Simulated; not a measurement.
# C₄H₉AlF₂: a spread of methods and bases

Aim: run C₄H₉AlF₂ under a spread of inputs, and see what each costs and gives.

Computed with an electronic-structure code, Gaussian basis. Level: the settings change from run to run.

### Step 1. The geometry

The geometry comes from an earlier relaxation with PBE0-D4 in a triple-zeta def2 set; it is a stationary point, not always the lowest conformer.

SMILES `C[C](C)(C)[Al]([F])[F]`, 16 atoms, charge 0, spin multiplicity 1.

Atoms are counted from 1 here; the program's logs count them from 0.

Bond lengths: C1–C2 1.532 Å, C1–H8 1.099 Å, C1–H9 1.094 Å, C1–H10 1.094 Å, C2–C3 1.527 Å, C2–C4 1.532 Å, C2–Al5 1.960 Å, C3–H11 1.093 Å, C3–H12 1.098 Å, C3–H13 1.093 Å, C4–H14 1.094 Å, C4–H15 1.099 Å, C4–H16 1.094 Å, Al5–F6 1.647 Å, Al5–F7 1.646 Å. Angles: C2–C1–H8 109.7°, C2–C1–H9 112.3°, C2–C1–H10 112.4°, H8–C1–H9 107.3°, H8–C1–H10 107.0°, H9–C1–H10 108.0°, C1–C2–C3 109.6°, C1–C2–C4 108.8°, C1–C2–Al5 108.7°, C3–C2–C4 109.7°, C3–C2–Al5 111.1°, C4–C2–Al5 108.9°, C2–C3–H11 112.2°, C2–C3–H12 109.9°, C2–C3–H13 112.2°, H11–C3–H12 107.4°, H11–C3–H13 107.4°, H12–C3–H13 107.4° and more.

### Step 2. wB97X-V/def2-TZVPD

Options: coordinates scaled by 0.92, the search for lower states set to light.

in.yaml

```yaml
crystal:
  periodic: [false, false, false]
  atoms:
    - {symbol: C, position_ang: [0.329779, 0.630151, 1.209516]}
    - {symbol: C, position_ang: [0.011899, -0.016161, -0.002080]}
    - {symbol: C, position_ang: [0.983509, -0.990293, -0.286723]}
    - {symbol: C, position_ang: [-1.250483, -0.628627, 0.128536]}
    - {symbol: Al, position_ang: [-0.072151, 1.220206, -1.312217]}
    - {symbol: F, position_ang: [-1.072073, 2.355701, -1.237860]}
    - {symbol: F, position_ang: [0.829139, 1.199693, -2.528892]}
    - {symbol: H, position_ang: [0.335939, -0.042930, 1.963471]}
    - {symbol: H, position_ang: [-0.340252, 1.341373, 1.449752]}
    - {symbol: H, position_ang: [1.241490, 1.057078, 1.188552]}
    - {symbol: H, position_ang: [0.786295, -1.487316, -1.138652]}
    - {symbol: H, position_ang: [1.016623, -1.670907, 0.459438]}
    - {symbol: H, position_ang: [1.904295, -0.595319, -0.375053]}
    - {symbol: H, position_ang: [-1.515895, -1.139622, -0.697447]}
    - {symbol: H, position_ang: [-1.230783, -1.290542, 0.892042]}
    - {symbol: H, position_ang: [-1.978308, 0.036723, 0.328281]}
basis:
  gaussian: {orbitals: def2-TZVPD}
hamiltonian: {xc: {name: wB97X-V}}
scf: {lower_state_search: light}
output: {forces: true}
```

On the command line:

```console
> dft run in.yaml --threads 4 --pin off --events-out ev --progress --plain --max-ram 11315MiB
```

Log (excerpt; [...] marks lines left out):

```text
Functional definition: wB97X-V
  name "wB97X-V"
  cite "Mardirossian & Head-Gordon, Phys. Chem. Chem. Phys. 16, 9904 (2014) doi:10.1039/C3CP54374A"
  cite "Becke, J. Chem. Phys. 107, 8554 (1997) doi:10.1063/1.475007"
  cite "Vydrov & Van Voorhis, J. Chem. Phys. 133, 244103 (2010) doi:10.1063/1.3521275"
[...]
      + integral(e_c_pw_opposite_spin*poly(b97_u_opposite, cos0, cos1)) + vv10(b, c)
1822 factors; their error is unknown
671 factors; integrals over basis functions are off by at most 1.6e-5 eV
[...]
mean field -16326.96920729 eV, -600.0050515508 hartree, gradient 1.1e-5 eV, S^2 0.000000; 0 other end points of the search recorded, 0 dependent functions left out
[...]
reference -16326.96920419 eV, -600.0050514368 hartree; 32, 32 occupied and 320, 320 virtual orbitals, 1822 factors
Total energy: -16326.96920419 eV, -600.0050514368 hartree
Atom 0 at     0.329779     0.630151     1.209516 Å, force     0.226977     0.667317     0.576031 eV/Å
Atom 1 at     0.011899    -0.016161    -0.002080 Å, force     0.017332     1.090163    -1.306045 eV/Å
Atom 2 at     0.983509    -0.990293    -0.286723 Å, force     0.687266    -0.546338    -0.366860 eV/Å
Atom 3 at    -1.250483    -0.628627     0.128536 Å, force    -0.872760    -0.213538    -0.167376 eV/Å
Atom 4 at    -0.072151     1.220206    -1.312217 Å, force     0.206202    -1.917325     1.896708 eV/Å
Atom 5 at    -1.072073     2.355701    -1.237860 Å, force    -4.058518     4.563938     0.355399 eV/Å
Atom 6 at     0.829139     1.199693    -2.528892 Å, force     3.674324    -0.129258    -4.906682 eV/Å
Atom 7 at     0.335939    -0.042930     1.963471 Å, force     0.056246    -2.496571     2.991445 eV/Å
Atom 8 at    -0.340252     1.341373     1.449752 Å, force    -2.532281     2.796086     1.096497 eV/Å
Atom 9 at     1.241490     1.057078     1.188552 Å, force     3.527551     1.706497     0.088186 eV/Å
Atom 10 at     0.786295    -1.487316    -1.138652 Å, force    -0.630897    -2.039596    -3.295880 eV/Å
Atom 11 at     1.016623    -1.670907     0.459438 Å, force     0.229641    -2.698278     2.814721 eV/Å
Atom 12 at     1.904295    -0.595319    -0.375053 Å, force     3.656867     1.381673    -0.366997 eV/Å
Atom 13 at    -1.515895    -1.139622    -0.697447 Å, force    -1.178680    -2.043176    -3.132073 eV/Å
Atom 14 at    -1.230783    -1.290542     0.892042 Å, force    -0.053729    -2.582331     2.920034 eV/Å
Atom 15 at    -1.978308     0.036723     0.328281 Å, force    -2.955538     2.460738     0.802892 eV/Å
Dipole moment:     0.017763    -0.239643     0.250864 e Å
```

Run time: 37 s. Hardware: 4 threads of Arm Neoverse V1, shared host; peak memory 2.1 GiB.

Largest force 6.131 eV/Å, dipole 1.67 D.

### Step 3. HSE06/def2-SVP

Options: D3(BJ) dispersion, high accuracy.

in.yaml

```yaml
crystal:
  periodic: [false, false, false]
  atoms:
    - {symbol: C, position_ang: [0.358455, 0.684947, 1.314691]}
    - {symbol: C, position_ang: [0.012934, -0.017566, -0.002261]}
    - {symbol: C, position_ang: [1.069032, -1.076406, -0.311655]}
    - {symbol: C, position_ang: [-1.359221, -0.683290, 0.139713]}
    - {symbol: Al, position_ang: [-0.078425, 1.326311, -1.426322]}
    - {symbol: F, position_ang: [-1.165297, 2.560544, -1.345500]}
    - {symbol: F, position_ang: [0.901238, 1.304014, -2.748796]}
    - {symbol: H, position_ang: [0.365151, -0.046663, 2.134207]}
    - {symbol: H, position_ang: [-0.369840, 1.458014, 1.575818]}
    - {symbol: H, position_ang: [1.349446, 1.148998, 1.291904]}
    - {symbol: H, position_ang: [0.854669, -1.616647, -1.237665]}
    - {symbol: H, position_ang: [1.105025, -1.816204, 0.499389]}
    - {symbol: H, position_ang: [2.069886, -0.647085, -0.407667]}
    - {symbol: H, position_ang: [-1.647711, -1.238719, -0.758095]}
    - {symbol: H, position_ang: [-1.337808, -1.402763, 0.969611]}
    - {symbol: H, position_ang: [-2.150335, 0.039916, 0.356827]}
basis:
  gaussian: {orbitals: def2-SVP}
hamiltonian: {xc: {name: HSE06}, dispersion: d3bj}
accuracy: high
output: {forces: true}
```

The command is unchanged.

Log (excerpt; [...] marks lines left out):

```text
Functional definition: HSE06
  name "HSE06"
  cite "Heyd, Scuseria & Ernzerhof, J. Chem. Phys. 118, 8207 (2003) doi:10.1063/1.1564060"
  cite "Krukau, Vydrov, Izmaylov & Scuseria, J. Chem. Phys. 125, 224106 (2006) doi:10.1063/1.2404663"
  cite "Heyd & Scuseria, J. Chem. Phys. 120, 7274 (2004) doi:10.1063/1.1668634"
  cite "Ernzerhof & Perdew, J. Chem. Phys. 109, 3313 (1998) doi:10.1063/1.476928"
  cite "Perdew, Burke & Ernzerhof, Phys. Rev. Lett. 77, 3865 (1996) doi:10.1103/PhysRevLett.77.3865"
  parent pbe
[...]
  # The whole range is PBE's own exchange, as in plane waves. The composition of these papers is wPBEh.
[...]
3563 factors; integrals over basis functions are off by at most 2.0e-8 eV
126 factors; integrals over basis functions are off by at most 1.8e-9 eV
[...]
Atom 6 at     0.901238     1.304014    -2.748796 Å, force     0.292308    -0.004679    -0.397242 eV/Å
Atom 7 at     0.365151    -0.046663     2.134207 Å, force     0.006749    -0.162831     0.214709 eV/Å
Atom 8 at    -0.369840     1.458014     1.575818 Å, force    -0.188294     0.209789     0.079233 eV/Å
Atom 9 at     1.349446     1.148998     1.291904 Å, force     0.257761     0.131616    -0.002651 eV/Å
Atom 10 at     0.854669    -1.616647    -1.237665 Å, force    -0.049234    -0.150321    -0.247026 eV/Å
Atom 11 at     1.105025    -1.816204     0.499389 Å, force     0.023531    -0.189242     0.186714 eV/Å
Atom 12 at     2.069886    -0.647085    -0.407667 Å, force     0.271626     0.105448    -0.027624 eV/Å
Atom 13 at    -1.647711    -1.238719    -0.758095 Å, force    -0.085085    -0.141871    -0.238785 eV/Å
Atom 14 at    -1.337808    -1.402763     0.969611 Å, force    -0.016579    -0.180952     0.199766 eV/Å
Atom 15 at    -2.150335     0.039916     0.356827 Å, force    -0.219772     0.185373     0.057119 eV/Å
Dipole moment:     0.023938    -0.325243     0.340949 e Å
```

Wall time 12 s (4 threads of Arm Neoverse V1, shared host).

Largest force 0.550 eV/Å, dipole 2.27 D.

### Step 4. B2PLYP/def2-SVP

Set apart from the defaults: charge -1, multiplicity 2.

in.yaml: that of step 3 with these lines changed.

```diff
@@ -21,4 +21,4 @@
   gaussian: {orbitals: def2-SVP}
-hamiltonian: {xc: {name: HSE06}, dispersion: d3bj}
-accuracy: high
-output: {forces: true}
+total_charge: -1
+magnetization: {spin_polarized: true, initial_magnetization: 1}
+hamiltonian: {xc: {name: B2PLYP}}
```

Launched as before.

Log (excerpt; [...] marks lines left out):

```text
Functional definition: B2PLYP
  name "B2PLYP"
  cite "Grimme, J. Chem. Phys. 124, 034108 (2006) doi:10.1063/1.2148954"
  cite "Becke, Phys. Rev. A 38, 3098 (1988) doi:10.1103/PhysRevA.38.3098"
  cite "Lee, Yang & Parr, Phys. Rev. B 37, 785 (1988) doi:10.1103/PhysRevB.37.785"
[...]
1457 factors; integrals over basis functions are off by at most 1.6e-3 eV
[...]
mean field -16297.46583552 eV, -598.9208226363 hartree, gradient 7.6e-6 eV, S^2 0.752314; 2 other end points of the search recorded, 0 dependent functions left out
11 core orbitals not correlated: weight in the atoms' cores, before any rotation towards them, 1.000 or more for the frozen orbitals, at most 0.000 for the correlated occupied ones
reference -16297.46602583 eV, -598.9208296299 hartree; 22, 21 occupied and 114, 115 virtual orbitals, 1457 factors
second order -34.03837518 eV of doubles, -0.00000000 eV of singles
Total energy: -16306.65638713 eV, -599.2585691782 hartree
```

Run time: 14 s. Hardware: 4 threads of Arm Neoverse V1, shared host.

⟨S²⟩ 0.752.

### Step 5. wPBEh/pcseg-2

in.yaml: that of step 4 with these lines changed.

```diff
@@ -20,5 +20,4 @@
 basis:
-  gaussian: {orbitals: def2-SVP}
-total_charge: -1
-magnetization: {spin_polarized: true, initial_magnetization: 1}
-hamiltonian: {xc: {name: B2PLYP}}
+  gaussian: {orbitals: pcseg-2}
+hamiltonian: {xc: {name: wPBEh}}
+output: {forces: true}
```

The command is unchanged.

Log (excerpt; [...] marks lines left out):

```text
Functional definition: wPBEh
  name "wPBEh"
  cite "Heyd, Scuseria & Ernzerhof, J. Chem. Phys. 118, 8207 (2003) doi:10.1063/1.1564060"
  cite "Krukau, Vydrov, Izmaylov & Scuseria, J. Chem. Phys. 125, 224106 (2006) doi:10.1063/1.2404663"
  cite "Heyd & Scuseria, J. Chem. Phys. 120, 7274 (2004) doi:10.1063/1.1668634"
  cite "Ernzerhof & Perdew, J. Chem. Phys. 109, 3313 (1998) doi:10.1063/1.476928"
  cite "Perdew, Burke & Ernzerhof, Phys. Rev. Lett. 77, 3865 (1996) doi:10.1103/PhysRevLett.77.3865"
  parent pbe
[...]
1692 factors; their error is unknown
132 factors; integrals over basis functions are off by at most 3.0e-7 eV
[...]
mean field -16322.12955177 eV, -599.8271974908 hartree, gradient 6.2e-5 eV, S^2 0.000000; 0 other end points of the search recorded, 0 dependent functions left out
[...]
Atom 6 at     0.901238     1.304014    -2.748796 Å, force    -0.029395     0.006273     0.033421 eV/Å
Atom 7 at     0.365151    -0.046663     2.134207 Å, force     0.000794     0.026288    -0.024556 eV/Å
Atom 8 at    -0.369840     1.458014     1.575818 Å, force     0.026492    -0.025603    -0.000716 eV/Å
Atom 9 at     1.349446     1.148998     1.291904 Å, force    -0.033157    -0.015232     0.008508 eV/Å
Atom 10 at     0.854669    -1.616647    -1.237665 Å, force     0.011431     0.012029     0.032053 eV/Å
Atom 11 at     1.105025    -1.816204     0.499389 Å, force     0.001366     0.023076    -0.028631 eV/Å
Atom 12 at     2.069886    -0.647085    -0.407667 Å, force    -0.030126    -0.020553     0.003950 eV/Å
Atom 13 at    -1.647711    -1.238719    -0.758095 Å, force     0.004637     0.014435     0.033070 eV/Å
Atom 14 at    -1.337808    -1.402763     0.969611 Å, force    -0.004580     0.022332    -0.027222 eV/Å
Atom 15 at    -2.150335     0.039916     0.356827 Å, force     0.021489    -0.029180    -0.004633 eV/Å
Dipole moment:     0.026025    -0.348744     0.364887 e Å
```

It took 12 s on 4 threads of Arm Neoverse V1, shared host; peak memory 1.4 GiB.

Largest force 0.050 eV/Å, dipole 2.43 D.

[end of part 1 of 2]
